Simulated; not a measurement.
# CHGa (triplet): B2PLYP, RPA-PBE over vertical spin and charge gaps, cc-pVTZ

How well do these functionals follow the top wave-function level for CHGa (triplet) over vertical spin and charge gaps?

Method: cc-pVTZ, all electrons in the functionals, frozen cores in the correlation of double hybrids and RPA; program: unnamed code, Gaussian basis.

The runs, in order: B2PLYP, RPA-PBE, at charge 0, triplet; charge 0, singlet; charge 0, quintet; charge 1, doublet; charge 1, quartet.

7 further runs of the same task are left out: 4 for a known fault of the program, 3 set aside as unsound or not needed.

## 1. The system

The geometry is a PBE0/def2-TZVP stationary point (not a proven minimum). No spin-orbit coupling is included. The filled d shell of Ga may be among the frozen orbitals whatever the setting's name suggests; the logs give the count.

3 atoms, charge 0, spin multiplicity 3.

Atoms are counted from 1 here; the program's logs count them from 0.

Bond lengths: C1–Ga2 1.902 Å, Ga2–H3 1.572 Å. Angles: C1–Ga2–H3 180.0°.

No dispersion term is added.

The geometry shown and the zero of energy belong to the point charge 0, triplet. The yardstick, UCCSDT(Q), and other wave-function levels (R restricted, U unrestricted, valence and pair active spaces) come from earlier runs.

## 2. B2PLYP, charge 0, triplet

in.yaml

```yaml
crystal:
  periodic: [false, false, false]
  atoms:
    - {symbol: C, position_ang: [0.000000, 0.000000, 1.791800]}
    - {symbol: Ga, position_ang: [0.000000, 0.000000, -0.109800]}
    - {symbol: H, position_ang: [0.000000, 0.000000, -1.682000]}
basis:
  gaussian: {orbitals: cc-pVTZ}
magnetization: {spin_polarized: true, initial_magnetization: 2}
hamiltonian: {xc: {name: B2PLYP}}
correlation: {electrons: outside_noble_gas}
```

The run is started by

```sh
> dft run in.yaml --threads 1 --pin off --events-out ev --progress --plain --max-ram 2816MiB --backend cpu
```

The program printed:

```text
Functional definition: B2PLYP
  name "B2PLYP"
  cite "Grimme, J. Chem. Phys. 124, 034108 (2006) doi:10.1063/1.2148954"
  cite "Becke, Phys. Rev. A 38, 3098 (1988) doi:10.1103/PhysRevA.38.3098"
  cite "Lee, Yang & Parr, Phys. Rev. B 37, 785 (1988) doi:10.1103/PhysRevB.37.785"
  parameter a = 0.53
  parameter c = 0.27
  exchange = (1 - a)*b88_x + a*exact_x
  correlation = (1 - c)*lyp_c + c*(mp2_os + mp2_ss)
541 factors; integrals over basis functions are off by at most 1.8e-3 eV
mean field evaluation 1: about -53410.5936 eV, gradient 1.9e1 eV
mean field evaluation 2: about -53410.6265 eV, gradient 1.9e1 eV
mean field evaluation 4: about -53412.7211 eV, gradient 2.4e0 eV
mean field evaluation 8: about -53412.7717 eV, gradient 2.1e-1 eV
mean field evaluation 16: about -53412.7721 eV, gradient 2.6e-3 eV
mean field evaluation 32: about -53412.7721 eV, gradient 7.2e-6 eV
mean field -53412.77213221 eV, -1962.8831713815 hartree, gradient 7.2e-6 eV, S^2 2.005898; 2 other end points of the search recorded, 0 dependent functions left out
15 core orbitals not correlated: weight in the atoms' cores, before any rotation towards them, 0.988 or more for the frozen orbitals, at most 0.009 for the correlated occupied ones
reference -53412.77225424 eV, -1962.8831758658 hartree; 5, 3 occupied and 67, 69 virtual orbitals, 541 factors
second order -6.15765663 eV of doubles, -0.00000000 eV of singles
Total energy: -53414.43482152 eV, -1962.9442740867 hartree
```

Run time: 3.1 s. Hardware: 1 thread of AMD EPYC 7R13, shared host.

From the report: ⟨S²⟩ of the determinant 2.006 (pure triplet: 2.00).

## 3. B2PLYP, charge 0, singlet

in.yaml: that of step 2 with these lines changed.

```diff
@@ -8,3 +8,3 @@
   gaussian: {orbitals: cc-pVTZ}
-magnetization: {spin_polarized: true, initial_magnetization: 2}
+magnetization: {spin_polarized: true, initial_magnetization: 0}
 hamiltonian: {xc: {name: B2PLYP}}
```

Launched as before.

The program printed:

```text
Functional definition: B2PLYP
  name "B2PLYP"
  cite "Grimme, J. Chem. Phys. 124, 034108 (2006) doi:10.1063/1.2148954"
  cite "Becke, Phys. Rev. A 38, 3098 (1988) doi:10.1103/PhysRevA.38.3098"
  cite "Lee, Yang & Parr, Phys. Rev. B 37, 785 (1988) doi:10.1103/PhysRevB.37.785"
  parameter a = 0.53
  parameter c = 0.27
  exchange = (1 - a)*b88_x + a*exact_x
  correlation = (1 - c)*lyp_c + c*(mp2_os + mp2_ss)
541 factors; integrals over basis functions are off by at most 1.8e-3 eV
mean field evaluation 1: about -53409.4218 eV, gradient 1.9e1 eV
mean field evaluation 2: about -53409.4481 eV, gradient 1.9e1 eV
mean field evaluation 4: about -53411.4775 eV, gradient 2.4e0 eV
mean field evaluation 8: about -53411.5318 eV, gradient 1.9e-1 eV
mean field evaluation 16: about -53411.5326 eV, gradient 6.0e-5 eV
mean field evaluation 32: about -53412.4828 eV, gradient 8.0e-5 eV
mean field evaluation 64: about -53412.4828 eV, gradient 1.7e-3 eV
mean field -53412.48283950 eV, -1962.8725400705 hartree, gradient 2.1e-6 eV, S^2 1.006904; 7 other end points of the search recorded, 0 dependent functions left out
15 core orbitals not correlated: weight in the atoms' cores, before any rotation towards them, 0.990 or more for the frozen orbitals, at most 0.007 for the correlated occupied ones
reference -53412.48296033 eV, -1962.8725445107 hartree; 4, 4 occupied and 68, 68 virtual orbitals, 541 factors
second order -6.21057604 eV of doubles, -0.00000000 eV of singles
Total energy: -53414.15981586 eV, -1962.9341678149 hartree
```

It took 10 s on 1 thread of AMD EPYC 7R13, shared host.

From the report: ⟨S²⟩ of the determinant 1.007 (pure singlet: 0.00). The determinant is far from a pure spin state, so its energy mixes those of several spin states (harmless only where they are near-degenerate, as at dissociation).

From charge 0, triplet: +0.275 eV.

## 4. B2PLYP, charge 0, quintet

in.yaml: that of step 3 with these lines changed.

```diff
@@ -8,3 +8,3 @@
   gaussian: {orbitals: cc-pVTZ}
-magnetization: {spin_polarized: true, initial_magnetization: 0}
+magnetization: {spin_polarized: true, initial_magnetization: 4}
 hamiltonian: {xc: {name: B2PLYP}}
```

Launched as before.

The program printed:

```text
Functional definition: B2PLYP
  name "B2PLYP"
  cite "Grimme, J. Chem. Phys. 124, 034108 (2006) doi:10.1063/1.2148954"
  cite "Becke, Phys. Rev. A 38, 3098 (1988) doi:10.1103/PhysRevA.38.3098"
  cite "Lee, Yang & Parr, Phys. Rev. B 37, 785 (1988) doi:10.1103/PhysRevB.37.785"
  parameter a = 0.53
  parameter c = 0.27
  exchange = (1 - a)*b88_x + a*exact_x
  correlation = (1 - c)*lyp_c + c*(mp2_os + mp2_ss)
541 factors; integrals over basis functions are off by at most 1.8e-3 eV
mean field evaluation 1: about -53408.9029 eV, gradient 1.3e1 eV
mean field evaluation 2: about -53408.9544 eV, gradient 1.3e1 eV
mean field evaluation 4: about -53409.8650 eV, gradient 1.3e0 eV
mean field evaluation 8: about -53409.8883 eV, gradient 8.7e-2 eV
mean field evaluation 16: about -53409.8885 eV, gradient 4.7e-4 eV
mean field evaluation 32: about -53410.1608 eV, gradient 9.4e-1 eV
mean field evaluation 64: about -53409.9307 eV, gradient 3.4e0 eV
mean field -53410.23719656 eV, -1962.7900142145 hartree, gradient 1.4e-6 eV, S^2 6.005920; 5 other end points of the search recorded, 0 dependent functions left out
15 core orbitals not correlated: weight in the atoms' cores, before any rotation towards them, 0.988 or more for the frozen orbitals, at most 0.015 for the correlated occupied ones
reference -53410.23732466 eV, -1962.7900189221 hartree; 6, 2 occupied and 66, 70 virtual orbitals, 541 factors
second order -4.47045791 eV of doubles, -0.00000000 eV of singles
Total energy: -53411.44434829 eV, -1962.8343762225 hartree
```

Wall time 8.5 s (1 thread of AMD EPYC 7R13, shared host).

From the report: ⟨S²⟩ of the determinant 6.006 (pure quintet: 6.00).

From charge 0, triplet: +2.990 eV.

## 5. B2PLYP, charge 1, doublet

in.yaml: that of step 4 with these lines changed.

```diff
@@ -8,3 +8,4 @@
   gaussian: {orbitals: cc-pVTZ}
-magnetization: {spin_polarized: true, initial_magnetization: 4}
+total_charge: 1
+magnetization: {spin_polarized: true, initial_magnetization: 1}
 hamiltonian: {xc: {name: B2PLYP}}
```

Launched as before.

The program printed:

```text
Functional definition: B2PLYP
  name "B2PLYP"
  cite "Grimme, J. Chem. Phys. 124, 034108 (2006) doi:10.1063/1.2148954"
  cite "Becke, Phys. Rev. A 38, 3098 (1988) doi:10.1103/PhysRevA.38.3098"
  cite "Lee, Yang & Parr, Phys. Rev. B 37, 785 (1988) doi:10.1103/PhysRevB.37.785"
  parameter a = 0.53
  parameter c = 0.27
  exchange = (1 - a)*b88_x + a*exact_x
  correlation = (1 - c)*lyp_c + c*(mp2_os + mp2_ss)
541 factors; integrals over basis functions are off by at most 1.8e-3 eV
mean field evaluation 1: about -53402.4525 eV, gradient 1.8e1 eV
mean field evaluation 2: about -53402.4894 eV, gradient 1.8e1 eV
mean field evaluation 4: about -53404.2642 eV, gradient 1.8e0 eV
mean field evaluation 8: about -53404.2809 eV, gradient 1.1e-1 eV
mean field evaluation 16: about -53404.2811 eV, gradient 8.2e-4 eV
mean field evaluation 32: about -53404.5694 eV, gradient 1.4e-1 eV
mean field evaluation 64: about -53404.5674 eV, gradient 3.0e-1 eV
mean field -53404.57070798 eV, -1962.5817746001 hartree, gradient 2.3e-6 eV, S^2 1.417155; 7 other end points of the search recorded, 0 dependent functions left out
15 core orbitals not correlated: weight in the atoms' cores, before any rotation towards them, 0.988 or more for the frozen orbitals, at most 0.009 for the correlated occupied ones
reference -53404.57084284 eV, -1962.5817795563 hartree; 4, 3 occupied and 68, 69 virtual orbitals, 541 factors
second order -4.28264924 eV of doubles, -0.00000000 eV of singles
Total energy: -53405.72715814 eV, -1962.6242733596 hartree
```

It took 8 s on 1 thread of AMD EPYC 7R13, shared host.

From the report: ⟨S²⟩ of the determinant 1.417 (pure doublet: 0.75). The determinant is far from a pure spin state, so its energy mixes those of several spin states (harmless only where they are near-degenerate, as at dissociation).

From charge 0, triplet: +8.708 eV.

## 6. B2PLYP, charge 1, quartet

in.yaml: that of step 5 with these lines changed.

```diff
@@ -9,3 +9,3 @@
 total_charge: 1
-magnetization: {spin_polarized: true, initial_magnetization: 1}
+magnetization: {spin_polarized: true, initial_magnetization: 3}
 hamiltonian: {xc: {name: B2PLYP}}
```

The command is unchanged.

The program printed:

```text
Functional definition: B2PLYP
  name "B2PLYP"
  cite "Grimme, J. Chem. Phys. 124, 034108 (2006) doi:10.1063/1.2148954"
  cite "Becke, Phys. Rev. A 38, 3098 (1988) doi:10.1103/PhysRevA.38.3098"
  cite "Lee, Yang & Parr, Phys. Rev. B 37, 785 (1988) doi:10.1103/PhysRevB.37.785"
  parameter a = 0.53
  parameter c = 0.27
  exchange = (1 - a)*b88_x + a*exact_x
  correlation = (1 - c)*lyp_c + c*(mp2_os + mp2_ss)
541 factors; integrals over basis functions are off by at most 1.8e-3 eV
mean field evaluation 1: about -53400.7961 eV, gradient 2.4e1 eV
mean field evaluation 2: about -53400.8604 eV, gradient 2.4e1 eV
mean field evaluation 4: about -53404.8077 eV, gradient 2.6e0 eV
mean field evaluation 8: about -53404.9197 eV, gradient 1.8e-1 eV
mean field evaluation 16: about -53404.9209 eV, gradient 6.7e-4 eV
mean field -53404.92092246 eV, -1962.5946447448 hartree, gradient 5.4e-6 eV, S^2 3.753904; 0 other end points of the search recorded, 0 dependent functions left out
15 core orbitals not correlated: weight in the atoms' cores, before any rotation towards them, 0.987 or more for the frozen orbitals, at most 0.010 for the correlated occupied ones
reference -53404.92105463 eV, -1962.5946496021 hartree; 5, 2 occupied and 67, 70 virtual orbitals, 541 factors
second order -4.15324426 eV of doubles, -0.00000000 eV of singles
Total energy: -53406.04243058 eV, -1962.6358594082 hartree
```

Run time: 2.4 s. Hardware: 1 thread of AMD EPYC 7R13, shared host.

From the report: ⟨S²⟩ of the determinant 3.754 (pure quartet: 3.75).

From charge 0, triplet: +8.392 eV.

(Part 1 of 2 ends here.)
